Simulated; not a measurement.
# CaZrSe: one candidate of a structure search, part 2 of 3

Where does this trial cell of CaZrSe go when cell and atoms are let free?

DFT PBE, scalar-relativistic, plane waves, PAW.

### 3 A loose first relaxation

Input file input.yaml:

```yaml
crystal:
  lattice:
    - [3.95807356, 0.0, 0.0]
    - [0.0, 3.99925807, 0.0]
    - [0.0, 0.0, 4.08270207]
  atoms:
    - { symbol: Ca, position: [0.5, 0.5, 0.5] }
    - { symbol: Zr, position: [0.5, 0.5, 0.0] }
    - { symbol: Se, position: [0.0, 0.0, 0.0] }
basis:
  ecutwfc: 420
kpoints:
  mp_grid: { grid: [4, 4, 4] }
hamiltonian:
  xc: pbe
scf:
  occupations: { method: gaussian, width: 0.1 }
  lower_state_search: "off"
output:
  forces: true
  stress: true
  eigenvalues: true
relax:
  adjacent_minimum: "off"
  f_tol: 0.04
  max_steps: 70
  cell: { stress_tol: 0.4 }
```

Run with:

```sh
> dft run input.yaml --threads 1 --pin off --max-ram 2048MiB --backend cpu --events-out ev --progress --plain --runs-dir out
```

Standard output:

```text
Warning: RAYON_NUM_THREADS=1 ignored (pool sized by the plan → 1); use --threads N
Engine: dft, aarch64-unknown-linux-gnu
Pseudopotentials: kind: paw
Pseudopotential: Ca, paw, valence charge 10, recommended cutoff 420 eV (normal), Ca.paw
Pseudopotential: Zr, paw, valence charge 12, recommended cutoff 420 eV (normal), Zr.paw
Pseudopotential: Se, paw, valence charge 16, recommended cutoff 420 eV (normal), Se.paw
Functional definition: PBE
  parameter kappa = 0.804
  parameter beta = 0.06672455060314922
  exchange = pbe_x(kappa = kappa, mu = beta*pi^2/3)
  correlation = pbe_c(beta = beta)
Crystal: 3 atoms, lattice volume = 64.627 Å³
Basis set: ecut = 420 eV, 1281 PW (Γ), exchange–correlation on 54×54×60 points (8 copies of the dense FFT grid, shifted against one another)
Bands: 23, of which v1, the nominal top of the filled ones, is band 19 counted from 1 (18 counted from 0)
Symmetry: 8 space group operations
Space group: Pmmm (ITA 47), of the structure as read, at distance tolerance 4.0e-5 Å
k-points: 27 of 64
Non-local potential: Ca, projectors of the file, l = 0: 3, l = 1: 2, l = 2: 2
Non-local potential: Zr, projectors of the file, l = 0: 3, l = 1: 2, l = 2: 2, l = 3: 2
Non-local potential: Se, projectors of the file, l = 0: 2, l = 1: 2, l = 2: 3, l = 3: 1
PAW form: soft (Blöchl's): semilocal exchange-correlation on the pseudo side does not see the compensation charge
PAW one-centre angular grid: Ca, 110 points (default); XC on 64 Gauss nodes
PAW one-centre angular grid: Zr, 590 points (default); XC on 64 Gauss nodes
PAW one-centre angular grid: Se, 590 points (default); XC on 64 Gauss nodes
Initial density: superposition of atomic densities (neutral atoms: chi_scale 0, normalization atom), corrected by the library's trained network
Initial wavefunctions: pseudopotential atomic-orbital guess
Functional: x = pbe(κ = 0.804, μ = 0.2195149727645171), c = pbe(β = 0.06672455060314922)
SCF iter   1: F=—  HF=-11465.348779 eV  |F-HF|=—  |Δ(HF+E_count)|=         —  Δρ=2.06e-2  dr2=1.69e-1  ethr=1.77e-3  ⟨swp⟩=6.2  Hψ=3065  notcnv=0
preconditioner: auto → Kerker (q_TF=auto, 2.497 Å⁻¹)  [metal: Δε(μ)=0.025 eV  Ē_g=6.776 eV  σ=0.100 eV  W_gap=0.14  n_scr=18 (ndim 8)  ℏωp=16.0 eV  f_vac=0.000  D(μ)=1.88/eV (n_scr^D=18)]
SCF iter   2: F=—  HF=-11465.320464 eV  |F-HF|=—  |Δ(HF+E_count)|=   2.83e-2  Δρ=1.08e-2  dr2=4.26e-2  ethr=4.45e-4  ⟨swp⟩=2.0  Hψ=975  notcnv=0  defer=7
SCF iter   3: F=—  HF=-11465.317838 eV  |F-HF|=—  |Δ(HF+E_count)|=   2.63e-3  Δρ=2.81e-3  dr2=8.13e-3  ethr=1.12e-4  ⟨swp⟩=2.0  Hψ=773  notcnv=0  defer=7
SCF iter   4: F=—  HF=-11465.317312 eV  |F-HF|=—  |Δ(HF+E_count)|=   5.26e-4  Δρ=9.58e-4  dr2=1.49e-3  ethr=2.14e-5  ⟨swp⟩=2.0  Hψ=1074  notcnv=0  defer=7
SCF iter   5: F=—  HF=-11465.317048 eV  |F-HF|=—  |Δ(HF+E_count)|=   2.64e-4  Δρ=4.83e-4  dr2=2.98e-4  ethr=3.92e-6  ⟨swp⟩=2.0  Hψ=1072  notcnv=0  defer=7
SCF iter   6: F=—  HF=-11465.317079 eV  |F-HF|=—  |Δ(HF+E_count)|=   3.13e-5  Δρ=1.50e-4  dr2=1.36e-5  ethr=7.83e-7  ⟨swp⟩=2.1  Hψ=816  notcnv=0  defer=7
SCF iter   7: F=—  HF=-11465.317159 eV  |F-HF|=—  |Δ(HF+E_count)|=   7.98e-5  Δρ=4.37e-5  dr2=1.32e-6  ethr=3.58e-8  ⟨swp⟩=2.0  Hψ=981  notcnv=0  defer=7
SCF iter   8: F=—  HF=-11465.317160 eV  |F-HF|=—  |Δ(HF+E_count)|=   1.05e-6  Δρ=1.16e-5  dr2=1.13e-7  ethr=3.46e-9  ⟨swp⟩=2.0  Hψ=801  notcnv=0  defer=7
SCF iter   9: F=-11465.317160 eV  HF=-11465.317160 eV  |F-HF|=6.83e-9  |Δ(HF+E_count)|=   6.70e-8  Δρ=3.59e-6  dr2=1.07e-8  ethr=2.63e-10  ⟨swp⟩=5.3  Hψ=2233  notcnv=0
SCF 1 converged in 9 iterations: F = -11465.317160 eV  dr2 = 1.07e-8
relax step   1: F+E_penalty+E_count = -11465.31715989 eV  Δ(F+E_penalty+E_count) = +0.000e0 eV  max|allowed force component| = 3.155e-29 eV/Å  Δτ_max = 0.0000 Å  P = +24.003 GPa  Ω = 64.627 Å³  (9 SCF iters, dr2 threshold 1.00e-7 eV, accepted)
Crystal: 3 atoms, lattice volume = 67.415 Å³
Basis set: ecut = 420 eV, 1315 PW (Γ), exchange–correlation on 54×54×60 points (8 copies of the dense FFT grid, shifted against one another)
Initial density: handed on by an earlier stage of this run
Initial wavefunctions: those handed on with the density
iter 1 solved again at ethr=8.01e-4 eV; its pass at ethr=3.10e-3 eV (dr2=3.04e-1 eV) is discarded
SCF iter   1: F=—  HF=-11466.694141 eV  |F-HF|=—  |Δ(HF+E_count)|=         —  Δρ=1.46e-2  dr2=3.08e-1  ethr=8.01e-4  ⟨swp⟩=1.0  Hψ=3711  notcnv=0
preconditioner: auto → Kerker (q_TF=auto, 2.480 Å⁻¹)  [metal: Δε(μ)=0.016 eV  Ē_g=6.685 eV  σ=0.100 eV  W_gap=0.09  n_scr=18 (ndim 8)  ℏωp=15.7 eV  f_vac=0.001  D(μ)=4.69/eV (n_scr^D=52)]
SCF iter   2: F=—  HF=-11466.631125 eV  |F-HF|=—  |Δ(HF+E_count)|=   6.30e-2  Δρ=6.15e-3  dr2=4.77e-2  ethr=8.01e-4  ⟨swp⟩=2.0  Hψ=763  notcnv=0
SCF iter   3: F=—  HF=-11466.618473 eV  |F-HF|=—  |Δ(HF+E_count)|=   1.27e-2  Δρ=2.16e-3  dr2=7.03e-3  ethr=1.25e-4  ⟨swp⟩=1.6  Hψ=813  notcnv=0
SCF iter   4: F=—  HF=-11466.616654 eV  |F-HF|=—  |Δ(HF+E_count)|=   1.82e-3  Δρ=8.12e-4  dr2=6.78e-4  ethr=1.85e-5  ⟨swp⟩=2.0  Hψ=1100  notcnv=0
SCF iter   5: F=—  HF=-11466.616472 eV  |F-HF|=—  |Δ(HF+E_count)|=   1.82e-4  Δρ=4.06e-4  dr2=1.24e-4  ethr=1.78e-6  ⟨swp⟩=2.0  Hψ=1109  notcnv=0
SCF iter   6: F=—  HF=-11466.616500 eV  |F-HF|=—  |Δ(HF+E_count)|=   2.83e-5  Δρ=1.12e-4  dr2=1.20e-5  ethr=3.26e-7  ⟨swp⟩=2.8  Hψ=1040  notcnv=0
SCF iter   7: F=—  HF=-11466.616505 eV  |F-HF|=—  |Δ(HF+E_count)|=   4.98e-6  Δρ=3.98e-5  dr2=2.09e-6  ethr=3.16e-8  ⟨swp⟩=2.3  Hψ=882  notcnv=0
SCF iter   8: F=-11466.616506 eV  HF=-11466.616506 eV  |F-HF|=5.54e-9  |Δ(HF+E_count)|=   8.50e-7  Δρ=1.41e-5  dr2=2.42e-7  ethr=7.89e-10  ⟨swp⟩=3.3  Hψ=2539  notcnv=0
SCF 2 converged in 8 iterations: F = -11466.616506 eV  dr2 = 2.42e-7
relax step   2: F+E_penalty+E_count = -11466.61650614 eV  Δ(F+E_penalty+E_count) = -1.299e0 eV  max|allowed force component| = 4.207e-30 eV/Å  Δτ_max = 0.0000 Å  P = +15.913 GPa  Ω = 67.415 Å³  energy of the carried Pulay correction = -7.250e-4 eV  (8 SCF iters, dr2 threshold 3.00e-7 eV, accepted)
Crystal: 3 atoms, lattice volume = 69.654 Å³
Basis set: ecut = 420 eV, 1351 PW (Γ), exchange–correlation on 54×54×60 points (8 copies of the dense FFT grid, shifted against one another)
iter 1 solved again at ethr=7.31e-4 eV; its pass at ethr=3.10e-3 eV (dr2=2.78e-1 eV) is discarded
SCF iter   1: F=—  HF=-11467.642131 eV  |F-HF|=—  |Δ(HF+E_count)|=         —  Δρ=1.38e-2  dr2=2.80e-1  ethr=7.31e-4  ⟨swp⟩=1.0  Hψ=3751  notcnv=0
preconditioner: auto → Resta (q_TF=auto, 2.466 Å⁻¹)  ε∞=6.5  [insulator: Δε(μ)=0.253 eV  Ē_g=6.574 eV  σ=0.100 eV  W_gap=0.60  n_scr=18 (ndim 8)  ℏωp=15.4 eV  f_vac=0.002  D(μ)=1.72/eV (n_scr^D=6)  ε∞_Penn≈6.5]
SCF iter   2: F=—  HF=-11467.567392 eV  |F-HF|=—  |Δ(HF+E_count)|=   7.47e-2  Δρ=6.45e-3  dr2=5.34e-2  ethr=7.31e-4  ⟨swp⟩=2.3  Hψ=828  notcnv=0
SCF iter   3: F=—  HF=-11467.549725 eV  |F-HF|=—  |Δ(HF+E_count)|=   1.77e-2  Δρ=1.66e-3  dr2=2.70e-3  ethr=1.40e-4  ⟨swp⟩=3.0  Hψ=1325  notcnv=0  defer=1
SCF iter   4: F=—  HF=-11467.548890 eV  |F-HF|=—  |Δ(HF+E_count)|=   8.35e-4  Δρ=6.31e-4  dr2=3.56e-4  ethr=7.11e-6  ⟨swp⟩=2.0  Hψ=1127  notcnv=0  defer=2
SCF iter   5: F=—  HF=-11467.548829 eV  |F-HF|=—  |Δ(HF+E_count)|=   6.05e-5  Δρ=2.04e-4  dr2=4.58e-5  ethr=9.37e-7  ⟨swp⟩=2.0  Hψ=1101  notcnv=0  defer=2
SCF iter   6: F=—  HF=-11467.548875 eV  |F-HF|=—  |Δ(HF+E_count)|=   4.61e-5  Δρ=6.95e-5  dr2=4.85e-6  ethr=1.21e-7  ⟨swp⟩=2.0  Hψ=932  notcnv=0  defer=2
SCF iter   7: F=—  HF=-11467.548877 eV  |F-HF|=—  |Δ(HF+E_count)|=   1.62e-6  Δρ=2.44e-5  dr2=7.95e-7  ethr=1.28e-8  ⟨swp⟩=2.0  Hψ=901  notcnv=0  defer=2
SCF iter   8: F=-11467.548877 eV  HF=-11467.548877 eV  |F-HF|=1.48e-8  |Δ(HF+E_count)|=   2.66e-7  Δρ=6.34e-6  dr2=3.05e-8  ethr=7.89e-10  ⟨swp⟩=6.3  Hψ=2915  notcnv=0
SCF 3 converged in 8 iterations: F = -11467.548877 eV  dr2 = 3.05e-8
relax step   3: F+E_penalty+E_count = -11467.54887701 eV  Δ(F+E_penalty+E_count) = -9.324e-1 eV  max|allowed force component| = 5.075e-29 eV/Å  Δτ_max = 0.0000 Å  P = +10.000 GPa  Ω = 69.654 Å³  energy of the carried Pulay correction = -1.351e-3 eV  (8 SCF iters, dr2 threshold 3.00e-7 eV, accepted)
[... from here on, the SCF cycles and remarks between the steps are left out ...]
relax step   4: F+E_penalty+E_count = -11468.17740317 eV  Δ(F+E_penalty+E_count) = -6.285e-1 eV  max|allowed force component| = 6.574e-30 eV/Å  Δτ_max = 0.0000 Å  P = +7.195 GPa  Ω = 71.035 Å³  energy of the carried Pulay correction = -1.836e-3 eV  (8 SCF iters, dr2 threshold 3.00e-7 eV, accepted)
relax step   5: F+E_penalty+E_count = -11468.70986982 eV  Δ(F+E_penalty+E_count) = -5.325e-1 eV  max|allowed force component| = 1.683e-29 eV/Å  Δτ_max = 0.0000 Å  P = +7.534 GPa  Ω = 73.427 Å³  energy of the carried Pulay correction = -2.478e-3 eV  (8 SCF iters, dr2 threshold 3.00e-7 eV, accepted)
relax step   6: F+E_penalty+E_count = -11469.23456028 eV  Δ(F+E_penalty+E_count) = -5.247e-1 eV  max|allowed force component| = 1.686e-28 eV/Å  Δτ_max = 0.0000 Å  P = +6.759 GPa  Ω = 75.447 Å³  energy of the carried Pulay correction = -3.050e-3 eV  (8 SCF iters, dr2 threshold 3.00e-7 eV, accepted)
relax step   7: F+E_penalty+E_count = -11469.65002772 eV  Δ(F+E_penalty+E_count) = -4.155e-1 eV  max|allowed force component| = 5.049e-29 eV/Å  Δτ_max = 0.0000 Å  P = +4.532 GPa  Ω = 77.889 Å³  energy of the carried Pulay correction = -3.688e-3 eV  (7 SCF iters, dr2 threshold 3.00e-7 eV, accepted)
relax step   8: F+E_penalty+E_count = -11469.91207693 eV  Δ(F+E_penalty+E_count) = -2.620e-1 eV  max|allowed force component| = 0.000e0 eV/Å  Δτ_max = 0.0000 Å  P = +3.019 GPa  Ω = 79.379 Å³  energy of the carried Pulay correction = -4.178e-3 eV  (7 SCF iters, dr2 threshold 3.00e-7 eV, accepted)
relax step   9: F+E_penalty+E_count = -11470.04737319 eV  Δ(F+E_penalty+E_count) = -1.353e-1 eV  max|allowed force component| = 3.708e-29 eV/Å  Δτ_max = 0.0000 Å  P = +0.886 GPa  Ω = 81.954 Å³  energy of the carried Pulay correction = -4.820e-3 eV  (7 SCF iters, dr2 threshold 3.00e-7 eV, accepted)
relax step  10: F+E_penalty+E_count = -11470.07800905 eV  Δ(F+E_penalty+E_count) = -3.064e-2 eV  max|allowed force component| = 6.311e-30 eV/Å  Δτ_max = 0.0000 Å  P = +1.013 GPa  Ω = 81.819 Å³  energy of the carried Pulay correction = -5.065e-3 eV  (7 SCF iters, dr2 threshold 3.00e-7 eV, accepted)
relax step  11: F+E_penalty+E_count = -11470.09098231 eV  Δ(F+E_penalty+E_count) = -1.297e-2 eV  max|allowed force component| = 5.259e-30 eV/Å  Δτ_max = 0.0000 Å  P = -0.212 GPa  Ω = 83.208 Å³  energy of the carried Pulay correction = -5.221e-3 eV  (7 SCF iters, dr2 threshold 3.00e-7 eV, accepted)
relax step  12: F+E_penalty+E_count = -11470.09262880 eV  Δ(F+E_penalty+E_count) = -1.646e-3 eV  max|allowed force component| = 4.207e-30 eV/Å  Δτ_max = 0.0000 Å  P = -0.051 GPa  Ω = 83.013 Å³  energy of the carried Pulay correction = -5.206e-3 eV  (6 SCF iters, dr2 threshold 3.00e-7 eV, accepted)
relax step  13: F+E_penalty+E_count = -11470.40530196 eV  Δ(F+E_penalty+E_count) = -3.127e-1 eV  max|allowed force component| = 4.733e-30 eV/Å  Δτ_max = 0.0000 Å  P = +3.667 GPa  Ω = 83.013 Å³  stress off target by 1.00e1 GPa  SCF on the basis re-selected at this cell (its energy is not comparable with the rows above)  (9 SCF iters)
relax step  14: F+E_penalty+E_count = -11470.54773777 eV  Δ(F+E_penalty+E_count) = -1.424e-1 eV  max|allowed force component| = 3.892e-29 eV/Å  Δτ_max = 0.0000 Å  P = +2.286 GPa  Ω = 85.924 Å³  energy of the carried Pulay correction = -2.211e-4 eV  (8 SCF iters, dr2 threshold 3.00e-7 eV, accepted)
relax step  15: F+E_penalty+E_count = -11470.62425695 eV  Δ(F+E_penalty+E_count) = -7.652e-2 eV  max|allowed force component| = 1.683e-29 eV/Å  Δτ_max = 0.0000 Å  P = +1.011 GPa  Ω = 89.212 Å³  energy of the carried Pulay correction = -5.270e-4 eV  (8 SCF iters, dr2 threshold 3.00e-7 eV, accepted)
relax step  16: F+E_penalty+E_count = -11470.65694877 eV  Δ(F+E_penalty+E_count) = -3.269e-2 eV  max|allowed force component| = 2.499e-28 eV/Å  Δτ_max = 0.0000 Å  P = +0.260 GPa  Ω = 92.248 Å³  energy of the carried Pulay correction = -8.572e-4 eV  (8 SCF iters, dr2 threshold 3.00e-7 eV, accepted)
relax step  17: F+E_penalty+E_count = -11470.66038151 eV  Δ(F+E_penalty+E_count) = -3.433e-3 eV  max|allowed force component| = 1.630e-29 eV/Å  Δτ_max = 0.0000 Å  P = -0.074 GPa  Ω = 93.912 Å³  energy of the carried Pulay correction = -1.059e-3 eV  (7 SCF iters, dr2 threshold 3.00e-7 eV, accepted)
Basis set: ecut = 420 eV, 1815 PW (Γ), exchange–correlation on 54×54×90 points (8 copies of the dense FFT grid, shifted against one another)
iter 1 solved again at ethr=1.60e-6 eV; its pass at ethr=3.10e-3 eV (dr2=6.09e-4 eV) is discarded
SCF iter   1: F=—  HF=-11470.657159 eV  |F-HF|=—  |Δ(HF+E_count)|=         —  Δρ=7.17e-4  dr2=2.02e-5  ethr=1.60e-6  ⟨swp⟩=2.3  Hψ=4319  notcnv=0
preconditioner: auto → Kerker (q_TF=auto, 2.346 Å⁻¹)  [metal: Δε(μ)=0.113 eV  Ē_g=4.049 eV  σ=0.100 eV  W_gap=0.49  n_scr=16 (ndim 8)  ℏωp=12.1 eV  f_vac=0.000  D(μ)=4.07/eV (n_scr^D=36)]
SCF iter   2: F=—  HF=-11470.660561 eV  |F-HF|=—  |Δ(HF+E_count)|=   3.40e-3  Δρ=3.63e-4  dr2=4.58e-6  ethr=5.32e-8  ⟨swp⟩=2.0  Hψ=728  notcnv=0
SCF iter   3: F=—  HF=-11470.661587 eV  |F-HF|=—  |Δ(HF+E_count)|=   1.03e-3  Δρ=1.27e-4  dr2=8.38e-7  ethr=1.21e-8  ⟨swp⟩=2.0  Hψ=718  notcnv=0
SCF iter   4: F=—  HF=-11470.661726 eV  |F-HF|=—  |Δ(HF+E_count)|=   1.39e-4  Δρ=6.02e-6  dr2=7.92e-8  ethr=2.20e-9  ⟨swp⟩=2.2  Hψ=1067  notcnv=0
SCF iter   5: F=—  HF=-11470.661726 eV  |F-HF|=—  |Δ(HF+E_count)|=   8.00e-8  Δρ=3.67e-6  dr2=4.24e-8  ethr=2.09e-10  ⟨swp⟩=2.0  Hψ=1069  notcnv=0
SCF iter   6: F=—  HF=-11470.661726 eV  |F-HF|=—  |Δ(HF+E_count)|=   5.26e-9  Δρ=1.84e-6  dr2=1.14e-8  ethr=1.12e-10  ⟨swp⟩=2.0  Hψ=877  notcnv=0
SCF iter   7: F=-11470.661726 eV  HF=-11470.661726 eV  |F-HF|=3.82e-11  |Δ(HF+E_count)|=   2.48e-9  Δρ=3.35e-7  dr2=1.35e-10  ethr=5.05e-12  ⟨swp⟩=2.8  Hψ=2029  notcnv=0
SCF 18 converged in 7 iterations: F = -11470.661726 eV  dr2 = 1.35e-10
relax step  18: F+E_penalty+E_count = -11470.66172614 eV  Δ(F+E_penalty+E_count) = -1.345e-3 eV  max|allowed force component| = 1.630e-29 eV/Å  Δτ_max = 0.0000 Å  P = -0.068 GPa  Ω = 93.912 Å³  stress off target by 1.52e-1 GPa  SCF on the basis re-selected at this cell (its energy is not comparable with the rows above)  (7 SCF iters)
basis re-selected at this cell: Δ(F+E_penalty+E_count) = -1.345e-3 eV, ΔP = +0.007 GPa vs the last step (what re-selecting the basis moved, of the pressure what is left beyond the Pulay correction that the steps carried, after the strain that the cell walked since its last selection, with what the two solves' SCF thresholds leave and, on support functions, any second-order correction that the steps lacked; it is no measure of the basis error at this ecutwfc). The dense FFT grid was sized anew with the basis: this SCF ran on 27×27×45 points, the steps before it on 27×27×40, so part of this shift can come from that change (see relax.cell in the input reference). This SCF's stress stands 1.52e-1 GPa from its target on what of the cell is left free (relax.cell.stress_tol is 4.00e-1 GPa) and its largest allowed force component is 1.63e-29 eV/Å (relax.f_tol is 4.00e-2 eV/Å): within both
SCF converged after 7 iterations
Free energy (F): -11470.661726 eV
Harris-Foulkes:  -11470.661726 eV  (|F-HF|=3.82e-11)
Internal energy: -11470.641309 eV  (E = F + TS)
E sigma→0 (E₀):  -11470.651518 eV
Entropy (-TS):   -0.020417 eV (-6.806 meV/atom)
Fermi energy:    8.241980 eV
--- Per-component energies (eV) ---
  E_band       = -717.969297
  E_kinetic    = 728.166555
  E_local      = -5038.458457  (includes V_loc(G=0)·N_el)
  E_nonlocal   = -450.790112
  E_hartree    = 2214.118663
  E_xc         = -401.838054
  E_vxc        = -458.727454  (∫ρ·V_xc dr)
  E_paw        = -5724.012227  (= ΣΔE_a)
  E_vpaw       = 73.603112  (= ΣTr[D̂ρ^β])
  E_aug_tail   = -0.000568  (compensation charges beyond the density's cutoff)
  E_ewald      = -2797.827110
  E_smearing   = -0.020417  (= −TS)
  E_closure    = 0.000000  (closes the sum)
  Σ components = -11470.661726   (vs F -11470.661726, Δ=0.00e0)
--- Forces (eV/Å), atoms counted from 1 ---
  atom   1  Ca    -0.00000000    -0.00000000     0.00000000
  atom   2  Zr     0.00000000    -0.00000000     0.00000000
  atom   3  Se     0.00000000    -0.00000000     0.00000000
  max |Σ_I F_I| component: 5.13e-29 eV/Å
--- Stress (GPa, compression-positive) ---
       -0.026929       0.000000      -0.000000
        0.000000      -0.024129      -0.000000
       -0.000000      -0.000000      -0.151608
  P = ⅓ Tr σ = -0.0676 GPa (-0.676 kbar)
--- Band table (eV; the first three rows and the last of 27) ---
  k-point 0: bands = ["-41.1289", "-40.3689", "-40.3516", "-40.3516", "-40.3254", "-40.3069", "-34.0834", "-19.2239", "-19.2239", "-19.0889", "-15.0703", "-15.0702", "-14.9932", "-6.1752", "4.1586", "5.1483", "5.7178", "5.7191", "6.4892", "8.1575", "8.8518", "9.1037", "9.1047"]
  k-point 1: bands = ["-41.1289", "-40.3689", "-40.3516", "-40.3516", "-40.3254", "-40.3069", "-34.0834", "-19.2239", "-19.2238", "-19.0858", "-15.0704", "-15.0703", "-14.9995", "-6.1726", "3.7917", "5.7144", "5.7157", "5.9292", "6.5039", "8.0799", "8.8536", "9.2275", "9.2284"]
  k-point 2: bands = ["-41.1289", "-40.3689", "-40.3516", "-40.3516", "-40.3254", "-40.3069", "-34.0835", "-19.2239", "-19.2238", "-19.0827", "-15.0704", "-15.0703", "-15.0058", "-6.1700", "3.5777", "5.7111", "5.7124", "6.5189", "7.2197", "7.2669", "8.8554", "9.2156", "9.3777"]
  k-point 26: bands = ["-41.1232", "-40.3737", "-40.3518", "-40.3518", "-40.3113", "-40.3058", "-34.0691", "-19.3392", "-19.3391", "-19.0602", "-15.1617", "-15.1616", "-14.9846", "-5.6666", "3.9012", "3.9016", "5.2952", "7.4804", "7.4809", "8.8280", "9.0440", "9.9521", "10.0238"]
--- Relaxed structure (16 steps of the walk, 16 accepted, 2 SCFs on fresh bases) ---
  F+E_penalty+E_count = -11470.66172614 eV   max|allowed force component| = 1.630e-29 eV/Å   (the final SCF, on the basis selected at the relaxed cell)
  cell:  # Å, volume = 93.9123 Å³
    - [3.77400597351199, 0.0, 0.0]
    - [0.0, 3.7734628856187826, 0.0]
    - [0.0, 0.0, 6.594467107554508]
  atoms:
    - { symbol: Ca, position: [0.5, 0.49999999999999994, 0.5] }
    - { symbol: Zr, position: [0.5, 0.49999999999999994, 0.0] }
    - { symbol: Se, position: [6.209096425343232e-35, 0.0, 0.0] }
```

Wall time 64 s (1 thread of Arm Neoverse V1, shared host); peak memory 0.4 GiB.

Relaxation path:

| step | E - E(step 1) (eV/cell) | largest force component (eV/Å) | pressure (GPa) | volume (Å³) |
| --- | --- | --- | --- | --- |
| 1 | 0.0000 | 0.0000 | 24.00 | 64.63 |
| 2 | -1.2993 | 0.0000 | 15.91 | 67.41 |
| 3 | -2.2317 | 0.0000 | 10.00 | 69.65 |
| 4 | -2.8602 | 0.0000 | 7.19 | 71.03 |
| 5 | -3.3927 | 0.0000 | 7.53 | 73.43 |
| 6 | -3.9174 | 0.0000 | 6.76 | 75.45 |
| 7 | -4.3329 | 0.0000 | 4.53 | 77.89 |
| 8 | -4.5949 | 0.0000 | 3.02 | 79.38 |
| 9 | -4.7302 | 0.0000 | 0.89 | 81.95 |
| 10 | -4.7608 | 0.0000 | 1.01 | 81.82 |
| 11 | -4.7738 | 0.0000 | -0.21 | 83.21 |
| 12 | -4.7755 | 0.0000 | -0.05 | 83.01 |
| 13 | -5.0881 | 0.0000 | 3.67 | 83.01 |
| 14 | -5.2306 | 0.0000 | 2.29 | 85.92 |
| 15 | -5.3071 | 0.0000 | 1.01 | 89.21 |
| 16 | -5.3398 | 0.0000 | 0.26 | 92.25 |
| 17 | -5.3432 | 0.0000 | -0.07 | 93.91 |
| 18 | -5.3446 | 0.0000 | -0.07 | 93.91 |

Step 1 is the start. Steps 13, 18 each repeat the geometry before them on a plane-wave basis chosen anew, so the energy can jump there without any move.

|  | before | after | change |
| --- | --- | --- | --- |
| a (Å) | 3.958 | 3.774 | -4.7 % |
| b (Å) | 3.999 | 3.773 | -5.6 % |
| c (Å) | 4.083 | 6.594 | +61.5 % |
| volume (Å³/atom) | 21.54 | 31.30 | +45.3 % |
| shortest distance (Å) | 2.041 | 2.668 | +30.7 % |
| space group (0.01 Å) | Pmmm | P4/mmm | changed |

(Continued in part 3 of 3.)
